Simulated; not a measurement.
# SiGeHO+ (triplet): correlated methods under varied settings

What do other methods and options give for SiGeHO+ (triplet) at this geometry, and how long do they take?

The runs use an electronic-structure code, Gaussian basis; the settings change from run to run.

20 further runs of the same task are left out: 8 that didn't finish, 12 set aside as unsound or not needed. Runs told in other sessions of the task aren't counted.

## (1) The system

The geometry is a PBE0/def2-TZVP stationary point (not a proven minimum) of the parent state, kept for this charge and spin. No spin-orbit coupling is included. The filled d shell of Ge may be among the frozen orbitals whatever the setting's name suggests.

4 atoms, charge 1, spin multiplicity 3.

Atoms are counted from 1 here; the program's logs count them from 0.

Bond lengths: O1–Ge2 2.096 Å, O1–Si3 1.804 Å, O1–H4 0.961 Å, Ge2–Si3 2.348 Å. Angles: Ge2–O1–Si3 73.6°, Ge2–O1–H4 126.9°, Si3–O1–H4 121.7°, O1–Ge2–Si3 47.5°, O1–Si3–Ge2 58.9°.

## (2) MP2 on ROHF/cc-pVDZ

in.yaml

```yaml
crystal:
  periodic: [false, false, false]
  atoms:
    - {symbol: O, position_ang: [0.093715, -1.138331, 0.921655]}
    - {symbol: Ge, position_ang: [-0.008184, 0.055836, -0.797363]}
    - {symbol: Si, position_ang: [-0.012828, 0.568824, 1.494196]}
    - {symbol: H, position_ang: [-0.540319, -1.804678, 1.199745]}
basis:
  gaussian: {orbitals: cc-pVDZ, point_charges: [{charge: 0.50, position_ang: [3.383, 0.336, -0.569]}]}
total_charge: 1
magnetization: {spin_polarized: false, initial_magnetization: 2}
correlation: {method: mp2, electrons: outside_noble_gas}
```

Started as:

```bash
> dft run in.yaml --threads 1 --pin off --events-out ev --progress --plain --max-ram 2393MiB
```

The log of the run:

```text
Functional definition: HF
  name "HF"
  cite "Fock, Z. Phys. 61, 126 (1930) doi:10.1007/BF01340294"
  parent pbe
  exchange = exact_x
  correlation = 0
685 factors; integrals over basis functions are off by at most 1.0e-3 eV
mean field evaluation 1: about -66370.8690 eV, gradient 6.0e1 eV
mean field evaluation 2: about -66370.8754 eV, gradient 6.0e1 eV
mean field evaluation 4: about -66378.1440 eV, gradient 5.5e0 eV
mean field evaluation 8: about -66378.2997 eV, gradient 2.0e-1 eV
mean field evaluation 16: about -66377.1385 eV, gradient 6.2e0 eV
mean field evaluation 32: about -66378.2898 eV, gradient 2.0e-1 eV
mean field -66378.30284044 eV, -2439.3576365565 hartree, gradient 1.3e-6 eV, S^2 2.000000; 2 other end points of the search recorded, 0 dependent functions left out
mean field evaluation 64: about -66375.1050 eV, gradient 5.0e0 eV
20 core orbitals not correlated: weight in the atoms' cores, before any rotation towards them, 0.998 or more for the frozen orbitals, at most 0.002 for the correlated occupied ones
reference -66378.30284044 eV, -2439.3576365565 hartree; 8, 6 occupied and 36, 38 virtual orbitals, 685 factors
second order -8.59599583 eV of doubles, -0.08405997 eV of singles
Total energy: -66386.98289624 eV, -2439.6766227238 hartree
```

It took 4.7 s on 1 thread of Arm Neoverse V1, shared host.

## (3) MRCISD+Q(relaxed)(8,7)/STO-3G

in.yaml: that of step 2 with these lines changed.

```diff
@@ -8,5 +8,6 @@
 basis:
-  gaussian: {orbitals: cc-pVDZ, point_charges: [{charge: 0.50, position_ang: [3.383, 0.336, -0.569]}]}
+  gaussian: {orbitals: STO-3G}
 total_charge: 1
 magnetization: {spin_polarized: false, initial_magnetization: 2}
-correlation: {method: mp2, electrons: outside_noble_gas}
+correlation: {method: fic_mrcisd_q_relaxed, electrons: outside_noble_gas, active_space: {window: {electrons: 8, orbitals: 7}}}
+scf: {lower_state_search: light}
```

Launched as before.

The log of the run, shortened:

```text
Functional definition: HF
  name "HF"
  cite "Fock, Z. Phys. 61, 126 (1930) doi:10.1007/BF01340294"
  parent pbe
[...]
356 factors; integrals over basis functions are off by at most 4.6e-5 eV
[...]
mean field -65621.44657496 eV, -2411.5436818157 hartree, gradient 2.3e-6 eV, S^2 2.000000; 2 other end points of the search recorded, 0 dependent functions left out
reference -65621.44657496 eV, -2411.5436818157 hartree; 28, 26 occupied and 5, 7 virtual orbitals, 356 factors
state -65622.69925656 eV, -2411.5897170153 hartree
contracted CI cycle   1: correlation 0.00000000 eV, 0.0000000000 hartree, residual 1.04e1 eV
contracted CI cycle   2: correlation -2.21180860 eV, -0.0812824667 hartree, residual 2.75e0 eV
contracted CI cycle   3: correlation -2.42006631 eV, -0.0889357967 hartree, residual 1.01e0 eV
contracted CI cycle   4: correlation -2.44700499 eV, -0.0899257746 hartree, residual 4.48e-1 eV
contracted CI cycle   5: correlation -2.45227630 eV, -0.0901194918 hartree, residual 1.87e-1 eV
contracted CI cycle   6: correlation -2.45343627 eV, -0.0901621200 hartree, residual 8.54e-2 eV
contracted CI cycle   7: correlation -2.45365584 eV, -0.0901701891 hartree, residual 4.27e-2 eV
contracted CI cycle   8: correlation -2.45370981 eV, -0.0901721722 hartree, residual 2.06e-2 eV
contracted CI cycle   9: correlation -2.45372304 eV, -0.0901726586 hartree, residual 8.94e-3 eV
contracted CI cycle  10: correlation -2.45372537 eV, -0.0901727442 hartree, residual 4.31e-3 eV
contracted CI cycle  11: correlation -2.45372595 eV, -0.0901727653 hartree, residual 2.02e-3 eV
contracted CI cycle  12: correlation -2.45372608 eV, -0.0901727702 hartree, residual 9.99e-4 eV
state -65622.69925656 eV, -2411.5897170153 hartree; corrected -65625.33810552 eV, -2411.6866929260 hartree
Total energy: -65625.33810552 eV, -2411.6866929260 hartree
```

Wall time 6 s (1 thread of Arm Neoverse V1, shared host).

From the report: 1,225 determinants; active occupations 1.99, 1.97, 1.92, 1.03, 0.97, 0.08, 0.05.

## (4) BCCD on UHF/cc-pVDZ

in.yaml

```yaml
crystal:
  periodic: [false, false, false]
  atoms:
    - {symbol: O, position_ang: [0.093715, -1.138331, 0.921655]}
    - {symbol: Ge, position_ang: [-0.008184, 0.055836, -0.797363]}
    - {symbol: Si, position_ang: [-0.012828, 0.568824, 1.494196]}
    - {symbol: H, position_ang: [-0.540319, -1.804678, 1.199745]}
basis:
  gaussian: {orbitals: cc-pVDZ}
total_charge: 1
magnetization: {spin_polarized: true, initial_magnetization: 2}
correlation: {method: bccd, electrons: outside_noble_gas}
```

The command is unchanged.

The log of the run, shortened:

```text
Functional definition: HF
  name "HF"
  cite "Fock, Z. Phys. 61, 126 (1930) doi:10.1007/BF01340294"
  parent pbe
[...]
685 factors; integrals over basis functions are off by at most 1.0e-3 eV
[...]
mean field -66380.22320078 eV, -2439.4282084972 hartree, gradient 2.4e-6 eV, S^2 2.065758; 6 other end points of the search recorded, 0 dependent functions left out
determinant -66380.22320078 eV, -2439.4282084972 hartree, with singles and doubles -66389.47015346 eV, -2439.7680277407 hartree
determinant -66377.69104585 eV, -2439.3351535201 hartree, with singles and doubles -66387.23194285 eV, -2439.6857750177 hartree
20 core orbitals not correlated: weight in the atoms' cores, before any rotation towards them, 0.998 or more for the frozen orbitals, at most 0.002 for the correlated occupied ones
reference -66380.22320078 eV, -2439.4282084972 hartree; 8, 6 occupied and 36, 38 virtual orbitals, 685 factors
second order -8.40220802 eV of doubles, -0.00000000 eV of singles
cycle   1  -9.21503519 eV  change    3.2e-2 eV  update   1.8e-2
[...]
cycle  13  -9.21592990 eV  change   -3.1e-6 eV  update   9.0e-6
Total energy: -66389.43913068 eV, -2439.7668876744 hartree
```

It took 15 s on 1 thread of Arm Neoverse V1, shared host.

From the report: ⟨S²⟩ of the determinant 2.066 (pure triplet: 2.00); correlation -9.2159 eV; largest double amplitude 0.08.

## (5) CCSD on UHF/STO-3G

in.yaml: that of step 4 with these lines changed.

```diff
@@ -8,5 +8,5 @@
 basis:
-  gaussian: {orbitals: cc-pVDZ}
+  gaussian: {orbitals: STO-3G}
 total_charge: 1
 magnetization: {spin_polarized: true, initial_magnetization: 2}
-correlation: {method: bccd, electrons: outside_noble_gas}
+correlation: {method: ccsd, electrons: outside_noble_gas, diis_vectors: 2}
```

The command is unchanged.

The log of the run, shortened:

```text
Functional definition: HF
  name "HF"
  cite "Fock, Z. Phys. 61, 126 (1930) doi:10.1007/BF01340294"
  parent pbe
[...]
356 factors; integrals over basis functions are off by at most 4.6e-5 eV
[...]
mean field -65621.61982359 eV, -2411.5500485855 hartree, gradient 1.5e-6 eV, S^2 2.046886; 3 other end points of the search recorded, 0 dependent functions left out
20 core orbitals not correlated, not the lowest: weight in the atoms' cores, before any rotation towards them, 0.923 or more for the frozen orbitals, at most 0.069 for the correlated occupied ones
reference -65621.61982359 eV, -2411.5500485855 hartree; 8, 6 occupied and 5, 7 virtual orbitals, 356 factors
second order -2.65203292 eV of doubles, -0.00000000 eV of singles
cycle   1  -2.94971828 eV  change   -3.0e-1 eV  update   1.2e-1
[...]
cycle  25  -3.47922083 eV  change    6.8e-6 eV  update   7.6e-6
WARN: the results are in doubt because among natural orbitals full CI differs from the method by -0.098 eV
Total energy: -65625.09904442 eV, -2411.6779075928 hartree
In doubt: among natural orbitals full CI differs from the method by -0.098 eV
```

Run time: 1.7 s. Hardware: 1 thread of Arm Neoverse V1, shared host.

From the report: ⟨S²⟩ of the determinant 2.047 (pure triplet: 2.00); correlation -3.4792 eV; T1 0.050; largest double amplitude 0.11. Mind the lines of doubt at the end of the log.

## (6) NEVPT4(SD)(4,6)/STO-3G

in.yaml: that of step 5 with these lines changed.

```diff
@@ -10,3 +10,5 @@
 total_charge: 1
-magnetization: {spin_polarized: true, initial_magnetization: 2}
-correlation: {method: ccsd, electrons: outside_noble_gas, diis_vectors: 2}
+magnetization: {spin_polarized: false, initial_magnetization: 2}
+hamiltonian: {pseudopotentials: {relativity: scalar}}
+correlation: {method: fic_nevpt4_sd, electrons: outside_noble_gas, active_space: {window: {electrons: 4, orbitals: 6}, states: [{multiplicity: 3, weights: [0.5, 1, 0.5, 1]}, {multiplicity: 5, weights: [1]}]}}
+accuracy: high
```

The command is unchanged.

The log of the run, shortened:

```text
Functional definition: HF
  name "HF"
  cite "Fock, Z. Phys. 61, 126 (1930) doi:10.1007/BF01340294"
  parent pbe
[...]
530 factors; integrals over basis functions are off by at most 2.2e-8 eV
[...]
mean field -66092.52391738 eV, -2428.8554548419 hartree, gradient 3.7e-8 eV, S^2 2.000000; 2 other end points of the search recorded, 0 dependent functions left out
reference -66092.52391738 eV, -2428.8554548419 hartree; 28, 26 occupied and 5, 7 virtual orbitals, 530 factors
state -66093.38395573 eV, -2428.8870606683 hartree
state -66091.24286200 eV, -2428.8083769249 hartree
state -66090.62680153 eV, -2428.7857371203 hartree
state -66090.00420469 eV, -2428.7628571086 hartree
state -66093.38395573 eV, -2428.8870606683 hartree; corrected -66096.21329783 eV, -2428.9910370729 hartree
state -66091.24286200 eV, -2428.8083769249 hartree; corrected -66094.27999601 eV, -2428.9199895415 hartree
state -66090.62680153 eV, -2428.7857371203 hartree; corrected -66093.50482137 eV, -2428.8915023989 hartree
state -66090.00420469 eV, -2428.7628571086 hartree; corrected -66093.04940666 eV, -2428.8747662168 hartree
state -66089.66207695 eV, -2428.7502841460 hartree
state -66089.66207695 eV, -2428.7502841460 hartree; corrected -66092.60007157 eV, -2428.8582534569 hartree
Total energy: -66093.69713346 eV, -2428.8985697378 hartree
Relativity: scalar
```

Wall time 3.2 s (1 thread of Arm Neoverse V1, shared host).

From the report: 225 determinants; active occupations (of the averaged states) 1.58, 1.00, 0.61, 0.54, 0.24, 0.02.

## (7) CISD/cc-pVDZ

in.yaml

```yaml
crystal:
  periodic: [false, false, false]
  atoms:
    - {symbol: O, position_ang: [0.093715, -1.138331, 0.921655]}
    - {symbol: Ge, position_ang: [-0.008184, 0.055836, -0.797363]}
    - {symbol: Si, position_ang: [-0.012828, 0.568824, 1.494196]}
    - {symbol: H, position_ang: [-0.540319, -1.804678, 1.199745]}
basis:
  gaussian: {orbitals: cc-pVDZ, fitting: {mean_field: def2-universal-jkfit}}
total_charge: 1
magnetization: {spin_polarized: false, initial_magnetization: 2}
correlation: {active_space: {ras: {orbitals: [6, 2, 36], electrons: 14, max_holes: 2, max_particles: 2}, fixed_orbitals: true}}
scf: {lower_state_search: full}
```

Same command.

The log of the run:

```text
Functional definition: HF
  name "HF"
  cite "Fock, Z. Phys. 61, 126 (1930) doi:10.1007/BF01340294"
  parent pbe
  exchange = exact_x
  correlation = 0
489 factors; integrals over basis functions are off by at most 1.9e-1 eV
mean field evaluation 1: about -66372.6010 eV, gradient 6.0e1 eV
mean field evaluation 2: about -66372.3504 eV, gradient 5.8e1 eV
mean field evaluation 4: about -66379.9777 eV, gradient 1.0e0 eV
mean field evaluation 8: about -66380.0062 eV, gradient 5.0e-4 eV
mean field evaluation 16: about -66379.9808 eV, gradient 8.2e-1 eV
mean field evaluation 32: about -66317.5407 eV, gradient 1.8e2 eV
mean field evaluation 64: about -66379.9644 eV, gradient 9.1e-1 eV
mean field evaluation 96: about -66379.9885 eV, gradient 1.4e0 eV
mean field -66380.00616084 eV, -2439.4202324267 hartree, gradient 1.5e-6 eV, S^2 2.000000; 7 other end points of the search recorded, 0 dependent functions left out
reference -66380.00616084 eV, -2439.4202324267 hartree; 28, 26 occupied and 36, 38 virtual orbitals, 489 factors
state -66388.44179157 eV, -2439.7302361382 hartree
Total energy: -66388.44179157 eV, -2439.7302361382 hartree
```

Run time: 12 s. Hardware: 1 thread of Arm Neoverse V1, shared host.

From the report: 403,696 determinants.

## (8) CISD/cc-pVDZ

in.yaml: that of step 7 with these lines changed.

```diff
@@ -8,3 +8,3 @@
 basis:
-  gaussian: {orbitals: cc-pVDZ, fitting: {mean_field: def2-universal-jkfit}}
+  gaussian: {orbitals: cc-pVDZ}
 total_charge: 1
@@ -12,2 +12,2 @@
 correlation: {active_space: {ras: {orbitals: [6, 2, 36], electrons: 14, max_holes: 2, max_particles: 2}, fixed_orbitals: true}}
-scf: {lower_state_search: full}
+accuracy: high
```

Same command.

The log of the run:

```text
Functional definition: HF
  name "HF"
  cite "Fock, Z. Phys. 61, 126 (1930) doi:10.1007/BF01340294"
  parent pbe
  exchange = exact_x
  correlation = 0
1358 factors; integrals over basis functions are off by at most 4.4e-9 eV
mean field evaluation 1: about -66372.5857 eV, gradient 6.0e1 eV
mean field evaluation 2: about -66372.6004 eV, gradient 6.0e1 eV
mean field evaluation 4: about -66379.8706 eV, gradient 5.3e0 eV
mean field evaluation 8: about -66380.0009 eV, gradient 2.9e-1 eV
mean field evaluation 16: about -66380.0089 eV, gradient 3.3e-6 eV
mean field evaluation 32: about -66379.8492 eV, gradient 5.3e0 eV
mean field -66380.00893812 eV, -2439.4203344897 hartree, gradient 5.4e-8 eV, S^2 2.000000; 2 other end points of the search recorded, 0 dependent functions left out
reference -66380.00893812 eV, -2439.4203344897 hartree; 28, 26 occupied and 36, 38 virtual orbitals, 1358 factors
state -66388.44331713 eV, -2439.7302922014 hartree
Total energy: -66388.44331713 eV, -2439.7302922014 hartree
```

It took 11 s on 1 thread of Arm Neoverse V1, shared host.

From the report: 403,696 determinants.

## (9) BCCD on ROHF/cc-pVDZ

in.yaml: that of step 8 with these lines changed.

```diff
@@ -8,6 +8,5 @@
 basis:
-  gaussian: {orbitals: cc-pVDZ}
+  gaussian: {orbitals: cc-pVDZ, fitting: {mean_field: def2-universal-jkfit}}
 total_charge: 1
 magnetization: {spin_polarized: false, initial_magnetization: 2}
-correlation: {active_space: {ras: {orbitals: [6, 2, 36], electrons: 14, max_holes: 2, max_particles: 2}, fixed_orbitals: true}}
-accuracy: high
+correlation: {method: bccd, electrons: outside_noble_gas}
```

Launched as before.

The log of the run, shortened:

```text
Functional definition: HF
  name "HF"
  cite "Fock, Z. Phys. 61, 126 (1930) doi:10.1007/BF01340294"
  parent pbe
[...]
489 factors; integrals over basis functions are off by at most 1.9e-1 eV
[...]
mean field -66380.00616084 eV, -2439.4202324267 hartree, gradient 1.5e-6 eV, S^2 2.000000; 2 other end points of the search recorded, 0 dependent functions left out
[...]
20 core orbitals not correlated: weight in the atoms' cores, before any rotation towards them, 0.998 or more for the frozen orbitals, at most 0.002 for the correlated occupied ones
reference -66380.00616084 eV, -2439.4202324267 hartree; 8, 6 occupied and 36, 38 virtual orbitals, 489 factors
second order -8.61323427 eV of doubles, -0.07896338 eV of singles
cycle   1  -9.02383725 eV  change   -3.3e-1 eV  update   1.1e-1
[...]
cycle  15  -9.42812735 eV  change    1.6e-6 eV  update   1.4e-5
Total energy: -66389.43428819 eV, -2439.7667097162 hartree
```

It took 10 s on 1 thread of Arm Neoverse V1, shared host.

From the report: correlation -9.4281 eV; largest double amplitude 0.08.

## (10) BCCD(T)/cc-pVDZ

in.yaml: that of step 9 with these lines changed.

```diff
@@ -8,5 +8,7 @@
 basis:
-  gaussian: {orbitals: cc-pVDZ, fitting: {mean_field: def2-universal-jkfit}}
+  gaussian: {orbitals: cc-pVDZ}
 total_charge: 1
 magnetization: {spin_polarized: false, initial_magnetization: 2}
-correlation: {method: bccd, electrons: outside_noble_gas}
+hamiltonian: {xc: {name: PBE0}, pseudopotentials: {relativity: scalar}}
+correlation: {method: bccd_t, electrons: outside_noble_gas}
+scf: {lower_state_search: full}
```

Same command.

The log of the run, shortened:

```text
Functional definition: PBE0
  name "PBE0"
  cite "Adamo & Barone, J. Chem. Phys. 110, 6158 (1999) doi:10.1063/1.478522"
  cite "Perdew, Burke & Ernzerhof, Phys. Rev. Lett. 77, 3865 (1996) doi:10.1103/PhysRevLett.77.3865"
  parent pbe
[...]
685 factors; integrals over basis functions are off by at most 1.0e-3 eV
[...]
mean field -66918.73914285 eV, -2459.2183043492 hartree, gradient 8.2e-6 eV, S^2 2.000000; 5 other end points of the search recorded, 0 dependent functions left out
[...]
20 core orbitals not correlated: weight in the atoms' cores, before any rotation towards them, 0.998 or more for the frozen orbitals, at most 0.002 for the correlated occupied ones
reference -66861.36236491 eV, -2457.1097466513 hartree; 8, 6 occupied and 36, 38 virtual orbitals, 685 factors
second order -9.14133565 eV of doubles, -0.36457181 eV of singles
cycle   1  -9.34974549 eV  change    1.5e-1 eV  update   1.2e-1
[...]
cycle  14  -9.79392769 eV  change   -1.4e-5 eV  update   1.1e-5
perturbative correction -0.37876758 eV, -0.0139194520 hartree
Total energy: -66871.53506018 eV, -2457.4835863072 hartree
Relativity: scalar
```

Run time: 22 s. Hardware: 1 thread of Arm Neoverse V1, shared host.

From the report: correlation -10.1727 eV; largest double amplitude 0.08.

## (11) All runs side by side

Where basis and cores are those of an earlier UCCSDT(Q)/cc-pVDZ run (-66389.8949 eV), and the records show the same count of frozen orbitals and kind of state, the miss against it is given; a blank cell means that this couldn't be shown. † marks a result that the program doubts.

| level | correlated | functions | energy (eV) | from UCCSDT(Q) (meV) | time |
| --- | --- | --- | --- | --- | --- |
| MP2 on ROHF/cc-pVDZ (beside a point charge) | outside noble gas | 64 | -66386.9829 |  | 4.7 s |
| MRCISD+Q(relaxed)(8,7)/STO-3G | outside noble gas | 33 | -65625.3381 |  | 6 s |
| BCCD on UHF/cc-pVDZ | outside noble gas | 64 | -66389.4391 | 455.8 | 15 s |
| CCSD on UHF/STO-3G † | outside noble gas | 33 | -65625.0990 |  | 1.7 s |
| NEVPT4(SD)(4,6)/STO-3G (mean of several states, relativity set) | outside noble gas | 33 | -66093.6971 |  | 3.2 s |
| CISD/cc-pVDZ | outside noble gas | 64 | -66388.4418 | 1453.1 | 12 s |
| CISD/cc-pVDZ | outside noble gas | 64 | -66388.4433 | 1451.6 | 11 s |
| BCCD on ROHF/cc-pVDZ | outside noble gas | 64 | -66389.4343 | 460.6 | 10 s |
| BCCD(T)/cc-pVDZ (on PBE0 orbitals, relativity set) | outside noble gas | 64 | -66871.5351 |  | 22 s |

## (12) Summary of results

```
quantity                                                     value
    runs                                                         9
quickest                               CCSD on UHF/STO-3G †, 1.7 s
 slowest  BCCD(T)/cc-pVDZ (on PBE0 orbitals, relativity set), 22 s
```

**Reading.** Total energies in different bases, with other cores or another treatment of relativity can't be set against each other. «valence» and «outside noble gas» are the program's key words; the logs give how many orbitals each freezes, and for Ga to Kr the 3d shell needn't follow the word's plain sense. BCCD(T)/cc-pVDZ (on PBE0 orbitals, relativity set) took 13 times as long as CCSD on UHF/STO-3G †; the jobs differ in more than the method. Among the correlated runs with a miss given, it spans +456 to +1453 meV.
